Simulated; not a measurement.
# GeH₃+ (singlet): correlated methods under varied settings

What do other methods and options give for GeH₃+ (singlet) at this geometry, and how long do they take?

Method: the settings change from run to run; program: unnamed code, Gaussian basis.

26 further runs of the same task are left out: 1 for a mislabelled method, 2 for a known fault of the program, 6 that didn't finish, 17 set aside as unsound or not needed.

### 1 The system

The geometry is a PBE0/def2-TZVP stationary point (not a proven minimum) of the parent state, kept for this charge and spin. No spin-orbit coupling is included. The filled d shell of Ge may be among the frozen orbitals whatever the setting's name suggests; the logs give the count.

4 atoms, charge 1, spin multiplicity 1.

Atoms are counted from 1 here; the program's logs count them from 0.

Bond lengths: Ge1–H2 1.539 Å, Ge1–H3 1.539 Å, Ge1–H4 1.539 Å. Angles: H2–Ge1–H3 111.2°, H2–Ge1–H4 111.2°, H3–Ge1–H4 111.2°.

Coordinates:

```xyz
4
GeH3
Ge    0.0000    0.0000   -0.0187
H     1.4650    0.0169    0.4526
H    -0.7483    1.2611    0.4484
H    -0.7191   -1.2778    0.4488
```

### 2 CISD/6-31G*

in.yaml

```yaml
crystal:
  periodic: [false, false, false]
  atoms:
    - {symbol: Ge, position_ang: [0.000034, -0.000003, -0.018730]}
    - {symbol: H, position_ang: [1.465006, 0.016889, 0.452573]}
    - {symbol: H, position_ang: [-0.748285, 1.261093, 0.448403]}
    - {symbol: H, position_ang: [-0.719150, -1.277779, 0.448837]}
basis:
  gaussian: {orbitals: "6-31G*"}
total_charge: 1
correlation: {active_space: {ras: {orbitals: [3, 0, 24], electrons: 6, max_holes: 2, max_particles: 2}, fixed_orbitals: true}}
accuracy: high
scf: {lower_state_search: full}
output: {forces: true}
```

On the command line:

```
dft run in.yaml --threads 1 --pin off --events-out ev --progress --plain --max-ram 2393MiB
```

The log of the run:

```text
Functional definition: HF
  name "HF"
  cite "Fock, Z. Phys. 61, 126 (1930) doi:10.1007/BF01340294"
  parent pbe
  exchange = exact_x
  correlation = 0
729 factors; integrals over basis functions are off by at most 2.8e-9 eV
mean field evaluation 1: about -56503.2539 eV, gradient 9.0e0 eV
mean field evaluation 2: about -56503.2744 eV, gradient 9.0e0 eV
mean field evaluation 4: about -56503.6183 eV, gradient 7.5e-1 eV
mean field evaluation 8: about -56503.6188 eV, gradient 8.2e-4 eV
mean field -56503.61881072 eV, -2076.4696917657 hartree, gradient 1.9e-8 eV, S^2 0.000000; 0 other end points of the search recorded, 0 dependent functions left out
reference -56503.61881072 eV, -2076.4696917657 hartree; 17, 17 occupied and 24, 24 virtual orbitals, 729 factors
state -56505.93642867 eV, -2076.5548626542 hartree
the calculation of the forces begins
Total energy: -56505.93642867 eV, -2076.5548626542 hartree
Atom 0 at     0.000034    -0.000003    -0.018730 Å, force    -0.005098     0.000425     2.826693 eV/Å
Atom 1 at     1.465006     0.016889     0.452573 Å, force     0.488441     0.005444    -0.941354 eV/Å
Atom 2 at    -0.748285     1.261093     0.448403 Å, force    -0.246509     0.418590    -0.942742 eV/Å
Atom 3 at    -0.719150    -1.277779     0.448837 Å, force    -0.236834    -0.424459    -0.942598 eV/Å
Dipole moment:     0.000253    -0.000021    -0.140671 e Å
```

It took 1.4 s on 1 thread of Intel Xeon Platinum 8488C, shared host.

From the report: 3,515 determinants.

### 3 MP2 on RHF/cc-pVDZ

in.yaml

```yaml
crystal:
  periodic: [false, false, false]
  atoms:
    - {symbol: Ge, position_ang: [0.000034, -0.000003, -0.018730]}
    - {symbol: H, position_ang: [1.465006, 0.016889, 0.452573]}
    - {symbol: H, position_ang: [-0.748285, 1.261093, 0.448403]}
    - {symbol: H, position_ang: [-0.719150, -1.277779, 0.448837]}
basis:
  gaussian: {orbitals: cc-pVDZ, point_charges: [{charge: 1.00, position_ang: [4.260, -0.634, 0.522]}]}
total_charge: 1
magnetization: {spin_polarized: false}
hamiltonian: {pseudopotentials: {relativity: none}}
correlation: {method: mp2, electrons: outside_noble_gas}
output: {forces: true}
```

The command is unchanged.

The log of the run, shortened:

```text
Functional definition: HF
  name "HF"
  cite "Fock, Z. Phys. 61, 126 (1930) doi:10.1007/BF01340294"
  parent pbe
[...]
455 factors; integrals over basis functions are off by at most 1.0e-3 eV
[...]
mean field -56507.53954551 eV, -2076.6137761117 hartree, gradient 9.7e-6 eV, S^2 0.000000; 0 other end points of the search recorded, 0 dependent functions left out
14 core orbitals not correlated: weight in the atoms' cores, before any rotation towards them, 1.000 or more for the frozen orbitals, at most 0.000 for the correlated occupied ones
reference -56507.53954551 eV, -2076.6137761117 hartree; 3, 3 occupied and 25, 25 virtual orbitals, 455 factors
second order -2.25585450 eV of doubles, -0.00000000 eV of singles
[...]
Total energy: -56509.79540001 eV, -2076.6966772355 hartree
Atom 0 at     0.000034    -0.000003    -0.018730 Å, force    -0.915950     0.098500     3.102867 eV/Å
Atom 1 at     1.465006     0.016889     0.452573 Å, force     0.216655    -0.005802    -1.038412 eV/Å
Atom 2 at    -0.748285     1.261093     0.448403 Å, force     0.051864     0.263630    -1.077086 eV/Å
Atom 3 at    -0.719150    -1.277779     0.448837 Å, force     0.048883    -0.271301    -1.083367 eV/Å
Dipole moment:    -0.234900     0.022877    -0.206766 e Å
```

Run time: 0.63 s. Hardware: 1 thread of Intel Xeon Platinum 8488C, shared host.

### 4 CCSD on RHF/def2-TZVP

in.yaml

```yaml
crystal:
  periodic: [false, false, false]
  atoms:
    - {symbol: Ge, position_ang: [0.000034, -0.000003, -0.018730]}
    - {symbol: H, position_ang: [1.465006, 0.016889, 0.452573]}
    - {symbol: H, position_ang: [-0.748285, 1.261093, 0.448403]}
    - {symbol: H, position_ang: [-0.719150, -1.277779, 0.448837]}
basis:
  gaussian: {orbitals: def2-TZVP, fitting: {mean_field: def2-universal-jkfit}}
total_charge: 1
magnetization: {spin_polarized: false}
correlation: {method: ccsd, electrons: valence}
output: {forces: true}
```

Same command.

The log of the run, shortened:

```text
Functional definition: HF
  name "HF"
  cite "Fock, Z. Phys. 61, 126 (1930) doi:10.1007/BF01340294"
  parent pbe
[...]
320 factors; integrals over basis functions are off by at most 6.4e-1 eV
[...]
mean field -56511.61355841 eV, -2076.7634933240 hartree, gradient 9.1e-7 eV, S^2 0.000000; 0 other end points of the search recorded, 0 dependent functions left out
9 core orbitals not correlated: weight in the atoms' cores, before any rotation towards them, 1.000 or more for the frozen orbitals, at most 0.000 for the correlated occupied ones
reference -56511.61355841 eV, -2076.7634933240 hartree; 8, 8 occupied and 49, 49 virtual orbitals, 320 factors
second order -6.19455179 eV of doubles, -0.00000000 eV of singles
cycle   1  -6.34982184 eV  change   -1.6e-1 eV  update   7.0e-2
[...]
cycle   9  -6.68472679 eV  change    1.2e-7 eV  update   3.6e-6
[...]
Total energy: -56518.29828520 eV, -2077.0091525025 hartree
Atom 0 at     0.000034    -0.000003    -0.018730 Å, force    -0.005695     0.000475     3.158566 eV/Å
Atom 1 at     1.465006     0.016889     0.452573 Å, force     0.164625     0.001709    -1.052561 eV/Å
Atom 2 at    -0.748285     1.261093     0.448403 Å, force    -0.081082     0.139827    -1.053027 eV/Å
Atom 3 at    -0.719150    -1.277779     0.448837 Å, force    -0.077848    -0.142011    -1.052979 eV/Å
Dipole moment:     0.000260    -0.000022    -0.144445 e Å
```

Wall time 1.6 s (1 thread of Intel Xeon Platinum 8488C, shared host).

From the report: correlation -6.6847 eV; T1 0.011; largest double amplitude 0.05.

### 5 MRCISD+Q(relaxed)(4,3)/def2-SVP

in.yaml

```yaml
crystal:
  periodic: [false, false, false]
  atoms:
    - {symbol: Ge, position_ang: [0.000034, -0.000003, -0.018730]}
    - {symbol: H, position_ang: [1.465006, 0.016889, 0.452573]}
    - {symbol: H, position_ang: [-0.748285, 1.261093, 0.448403]}
    - {symbol: H, position_ang: [-0.719150, -1.277779, 0.448837]}
basis:
  gaussian: {orbitals: def2-SVP}
total_charge: 1
correlation: {method: fic_mrcisd_q_relaxed, electrons: outside_noble_gas, active_space: {window: {electrons: 4, orbitals: 3}}}
accuracy: high
scf: {lower_state_search: off}
```

Launched as before.

The log of the run, shortened:

```text
Functional definition: HF
  name "HF"
  cite "Fock, Z. Phys. 61, 126 (1930) doi:10.1007/BF01340294"
  parent pbe
[...]
897 factors; integrals over basis functions are off by at most 4.4e-9 eV
[...]
mean field -56504.40642935 eV, -2076.4986362165 hartree, gradient 7.2e-9 eV, S^2 0.000000; 0 other end points of the search recorded, 0 dependent functions left out
reference -56504.40642935 eV, -2076.4986362165 hartree; 17, 17 occupied and 30, 30 virtual orbitals, 897 factors
state -56504.87686751 eV, -2076.5159244999 hartree
contracted CI cycle   1: correlation -0.00000000 eV, -0.0000000000 hartree, residual 1.18e1 eV
contracted CI cycle   2: correlation -2.32845051 eV, -0.0855689778 hartree, residual 2.30e0 eV
contracted CI cycle   3: correlation -2.41959109 eV, -0.0889183325 hartree, residual 7.41e-1 eV
[...]
contracted CI cycle   8: correlation -2.43384308 eV, -0.0894420836 hartree, residual 1.53e-2 eV
contracted CI cycle   9: correlation -2.43384712 eV, -0.0894422319 hartree, residual 5.60e-3 eV
contracted CI cycle  10: correlation -2.43384766 eV, -0.0894422518 hartree, residual 1.90e-3 eV
contracted CI cycle  11: correlation -2.43384773 eV, -0.0894422543 hartree, residual 6.29e-4 eV
contracted CI cycle  12: correlation -2.43384774 eV, -0.0894422545 hartree, residual 2.37e-4 eV
contracted CI cycle  13: correlation -2.43384774 eV, -0.0894422546 hartree, residual 8.18e-5 eV
contracted CI cycle  14: correlation -2.43384774 eV, -0.0894422546 hartree, residual 2.67e-5 eV
contracted CI cycle  15: correlation -2.43384774 eV, -0.0894422546 hartree, residual 8.71e-6 eV
state -56504.87686751 eV, -2076.5159244999 hartree; corrected -56507.44651546 eV, -2076.6103573203 hartree
Total energy: -56507.44651546 eV, -2076.6103573203 hartree
Checks for a lower state left out: stability, starts, cluster_reference, orbital_swaps, neighbouring_geometries, increment
```

It took 2.3 s on 1 thread of Intel Xeon Platinum 8488C, shared host.

From the report: 9 determinants; active occupations 2.00, 1.97, 0.03.

### 6 CCSDT on RHF/def2-SVPD

in.yaml

```yaml
crystal:
  periodic: [false, false, false]
  atoms:
    - {symbol: Ge, position_ang: [0.000034, -0.000003, -0.018730]}
    - {symbol: H, position_ang: [1.465006, 0.016889, 0.452573]}
    - {symbol: H, position_ang: [-0.748285, 1.261093, 0.448403]}
    - {symbol: H, position_ang: [-0.719150, -1.277779, 0.448837]}
basis:
  gaussian: {orbitals: def2-SVPD, fitting: {mean_field: def2-universal-jkfit}}
total_charge: 1
magnetization: {spin_polarized: false}
correlation: {method: ccsdt, electrons: outside_noble_gas, diis_vectors: 2}
```

Launched as before.

The log of the run, shortened:

```text
Functional definition: HF
  name "HF"
  cite "Fock, Z. Phys. 61, 126 (1930) doi:10.1007/BF01340294"
  parent pbe
[...]
320 factors; integrals over basis functions are off by at most 3.8e-1 eV
[...]
mean field -56504.46419112 eV, -2076.5007589221 hartree, gradient 8.0e-6 eV, S^2 0.000000; 0 other end points of the search recorded, 0 dependent functions left out
14 core orbitals not correlated: weight in the atoms' cores, before any rotation towards them, 1.000 or more for the frozen orbitals, at most 0.000 for the correlated occupied ones
reference -56504.46419112 eV, -2076.5007589221 hartree; 3, 3 occupied and 45, 45 virtual orbitals, 320 factors
second order -2.33768677 eV of doubles, -0.00000000 eV of singles
cycle   1  -2.82202531 eV  change   -4.8e-1 eV  update   5.7e-2
[...]
cycle  15  -3.09334324 eV  change   -2.6e-7 eV  update   2.9e-7
Total energy: -56507.55753435 eV, -2076.6144371893 hartree
```

It took 1.5 s on 1 thread of Intel Xeon Platinum 8488C, shared host.

From the report: correlation -3.0933 eV; T1 0.011; largest double amplitude 0.05.

### 7 CASCI(2,6)/cc-pVDZ

in.yaml

```yaml
crystal:
  periodic: [false, false, false]
  atoms:
    - {symbol: Ge, position_ang: [0.000034, -0.000003, -0.018730]}
    - {symbol: H, position_ang: [1.465006, 0.016889, 0.452573]}
    - {symbol: H, position_ang: [-0.748285, 1.261093, 0.448403]}
    - {symbol: H, position_ang: [-0.719150, -1.277779, 0.448837]}
basis:
  gaussian: {orbitals: cc-pVDZ}
total_charge: 1
correlation: {active_space: {window: {electrons: 2, orbitals: 6}, fixed_orbitals: true}}
accuracy: high
output: {forces: true}
```

Same command.

The log of the run, shortened:

```text
Functional definition: HF
  name "HF"
  cite "Fock, Z. Phys. 61, 126 (1930) doi:10.1007/BF01340294"
  parent pbe
[...]
878 factors; integrals over basis functions are off by at most 4.4e-9 eV
[...]
mean field -56510.69773403 eV, -2076.7298373989 hartree, gradient 3.3e-8 eV, S^2 0.000000; 0 other end points of the search recorded, 0 dependent functions left out
reference -56510.69773403 eV, -2076.7298373989 hartree; 17, 17 occupied and 25, 25 virtual orbitals, 878 factors
state -56510.83363601 eV, -2076.7348317046 hartree
[...]
WARN: the results are in doubt because the space or a class takes a part of the degenerate orbitals at -20.0491 eV
Total energy: -56510.83363601 eV, -2076.7348317046 hartree
Atom 0 at     0.000034    -0.000003    -0.018730 Å, force    -0.288643    -0.002705     3.553705 eV/Å
Atom 1 at     1.465006     0.016889     0.452573 Å, force     0.409697     0.004509    -1.123843 eV/Å
Atom 2 at    -0.748285     1.261093     0.448403 Å, force    -0.061205     0.058192    -1.214941 eV/Å
Atom 3 at    -0.719150    -1.277779     0.448837 Å, force    -0.059849    -0.059996    -1.214921 eV/Å
Dipole moment:     0.011647     0.000100    -0.197490 e Å
In doubt: the space or a class takes a part of the degenerate orbitals at -20.0491 eV
```

It took 1.6 s on 1 thread of Intel Xeon Platinum 8488C, shared host.

From the report: 26 determinants; active occupations 1.99, 0.01, 0.00, 0.00, 0.00, 0.00. The program marks this result as in doubt; its last lines say why.

### 8 BCCD(T) on RHF/pcseg-2

Changes to in.yaml since step 7:

```diff
@@ -8,6 +8,6 @@
 basis:
-  gaussian: {orbitals: cc-pVDZ}
+  gaussian: {orbitals: pcseg-2}
 total_charge: 1
-correlation: {active_space: {window: {electrons: 2, orbitals: 6}, fixed_orbitals: true}}
-accuracy: high
-output: {forces: true}
+magnetization: {spin_polarized: false}
+hamiltonian: {pseudopotentials: {relativity: none}}
+correlation: {method: bccd_t, electrons: outside_noble_gas}
```

The command is unchanged.

The log of the run, shortened:

```text
Functional definition: HF
  name "HF"
  cite "Fock, Z. Phys. 61, 126 (1930) doi:10.1007/BF01340294"
  parent pbe
[...]
516 factors; integrals over basis functions are off by at most 1.1e-3 eV
[...]
mean field -56511.95534714 eV, -2076.7760538284 hartree, gradient 8.1e-6 eV, S^2 0.000000; 0 other end points of the search recorded, 0 dependent functions left out
14 core orbitals not correlated: weight in the atoms' cores, before any rotation towards them, 1.000 or more for the frozen orbitals, at most 0.000 for the correlated occupied ones
reference -56511.95534714 eV, -2076.7760538284 hartree; 3, 3 occupied and 68, 68 virtual orbitals, 516 factors
second order -2.74550254 eV of doubles, -0.00000000 eV of singles
cycle   1  -3.20710524 eV  change   -4.6e-1 eV  update   5.2e-2
[...]
cycle   8  -3.40233887 eV  change   -3.7e-6 eV  update   6.8e-6
perturbative correction -0.06520585 eV, -0.0023962707 hartree
Total energy: -56515.42289186 eV, -2076.9034837465 hartree
```

It took 1.7 s on 1 thread of Intel Xeon Platinum 8488C, shared host.

From the report: correlation -3.4675 eV; largest double amplitude 0.05.

### 9 CCSD on RHF/x2c-TZVPPall

Changes to in.yaml since step 8:

```diff
@@ -8,6 +8,7 @@
 basis:
-  gaussian: {orbitals: pcseg-2}
+  gaussian: {orbitals: x2c-TZVPPall}
 total_charge: 1
 magnetization: {spin_polarized: false}
-hamiltonian: {pseudopotentials: {relativity: none}}
-correlation: {method: bccd_t, electrons: outside_noble_gas}
+correlation: {method: ccsd, electrons: outside_noble_gas}
+scf: {lower_state_search: light}
+output: {forces: true}
```

The command is unchanged.

The log of the run, shortened:

```text
Functional definition: HF
  name "HF"
  cite "Fock, Z. Phys. 61, 126 (1930) doi:10.1007/BF01340294"
  parent pbe
[...]
544 factors; integrals over basis functions are off by at most 8.3e-4 eV
[...]
mean field -57102.99393553 eV, -2098.4963213312 hartree, gradient 8.9e-6 eV, S^2 0.000000; 0 other end points of the search recorded, 0 dependent functions left out
14 core orbitals not correlated: weight in the atoms' cores, before any rotation towards them, 1.000 or more for the frozen orbitals, at most 0.000 for the correlated occupied ones
reference -57102.99393553 eV, -2098.4963213312 hartree; 3, 3 occupied and 73, 73 virtual orbitals, 544 factors
second order -2.77379612 eV of doubles, -0.00000000 eV of singles
cycle   1  -3.22912566 eV  change   -4.6e-1 eV  update   5.3e-2
[...]
cycle   9  -3.43449607 eV  change    3.1e-6 eV  update   1.7e-6
[...]
Total energy: -57106.42843160 eV, -2098.6225367339 hartree
Relativity: scalar
Atom 0 at     0.000034    -0.000003    -0.018730 Å, force    -0.005638     0.000470     3.127259 eV/Å
Atom 1 at     1.465006     0.016889     0.452573 Å, force     0.204613     0.002170    -1.042054 eV/Å
Atom 2 at    -0.748285     1.261093     0.448403 Å, force    -0.101502     0.174246    -1.042633 eV/Å
Atom 3 at    -0.719150    -1.277779     0.448837 Å, force    -0.097473    -0.176886    -1.042573 eV/Å
Dipole moment:     0.000276    -0.000023    -0.153235 e Å
```

Run time: 3.9 s. Hardware: 1 thread of Intel Xeon Platinum 8488C, shared host; peak memory 0.26 GiB.

From the report: correlation -3.4345 eV; T1 0.010; largest double amplitude 0.05.

### 10 BCCD/6-31G

Changes to in.yaml since step 9:

```diff
@@ -8,7 +8,6 @@
 basis:
-  gaussian: {orbitals: x2c-TZVPPall}
+  gaussian: {orbitals: 6-31G}
 total_charge: 1
 magnetization: {spin_polarized: false}
-correlation: {method: ccsd, electrons: outside_noble_gas}
-scf: {lower_state_search: light}
-output: {forces: true}
+hamiltonian: {xc: {name: PBE0}}
+correlation: {method: bccd, electrons: valence}
```

Same command.

The log of the run, shortened:

```text
Functional definition: PBE0
  name "PBE0"
  cite "Adamo & Barone, J. Chem. Phys. 110, 6158 (1999) doi:10.1063/1.478522"
  cite "Perdew, Burke & Ernzerhof, Phys. Rev. Lett. 77, 3865 (1996) doi:10.1103/PhysRevLett.77.3865"
  parent pbe
[...]
346 factors; integrals over basis functions are off by at most 5.1e-4 eV
[...]
mean field -56539.76672848 eV, -2077.7981032412 hartree, gradient 1.5e-6 eV, S^2 0.000000; 0 other end points of the search recorded, 0 dependent functions left out
9 core orbitals not correlated: weight in the atoms' cores, before any rotation towards them, 1.000 or more for the frozen orbitals, at most 0.000 for the correlated occupied ones
reference -56501.72118055 eV, -2076.3999551429 hartree; 8, 8 occupied and 18, 18 virtual orbitals, 346 factors
second order -5.75136150 eV of doubles, -0.13982231 eV of singles
cycle   1  -5.71486782 eV  change    1.7e-1 eV  update   5.6e-2
[...]
cycle   8  -5.98158299 eV  change   -9.0e-6 eV  update   1.0e-5
Total energy: -56507.70276353 eV, -2076.6197742632 hartree
```

It took 0.96 s on 1 thread of Intel Xeon Platinum 8488C, shared host.

From the report: correlation -5.9816 eV; largest double amplitude 0.05.

### 11 All runs side by side

 † marks a result that the program doubts.

```csv
level,correlated,functions,energy (eV),time
CISD/6-31G*,outside noble gas,41,-56505.9364,1.4 s
MP2 on RHF/cc-pVDZ (beside a point charge),outside noble gas,42,-56509.7954,0.63 s
CCSD on RHF/def2-TZVP,valence,66,-56518.2983,1.6 s
"MRCISD+Q(relaxed)(4,3)/def2-SVP",outside noble gas,47,-56507.4465,2.3 s
CCSDT on RHF/def2-SVPD,outside noble gas,62,-56507.5575,1.5 s
"CASCI(2,6)/cc-pVDZ †",,42,-56510.8336,1.6 s
BCCD(T) on RHF/pcseg-2,outside noble gas,85,-56515.4229,1.7 s
CCSD on RHF/x2c-TZVPPall,outside noble gas,90,-57106.4284,3.9 s
BCCD/6-31G (on PBE0 orbitals),valence,35,-56507.7028,0.96 s
```

### 12 Summary of results

```
quantity                                               value
    runs                                                   9
quickest  MP2 on RHF/cc-pVDZ (beside a point charge), 0.63 s
 slowest                     CCSD on RHF/x2c-TZVPPall, 3.9 s
```

What this shows: Total energies in different bases, with other cores or another treatment of relativity can't be set against each other. CCSD on RHF/x2c-TZVPPall took 6 times as long as MP2 on RHF/cc-pVDZ (beside a point charge); the jobs differ in more than the method.
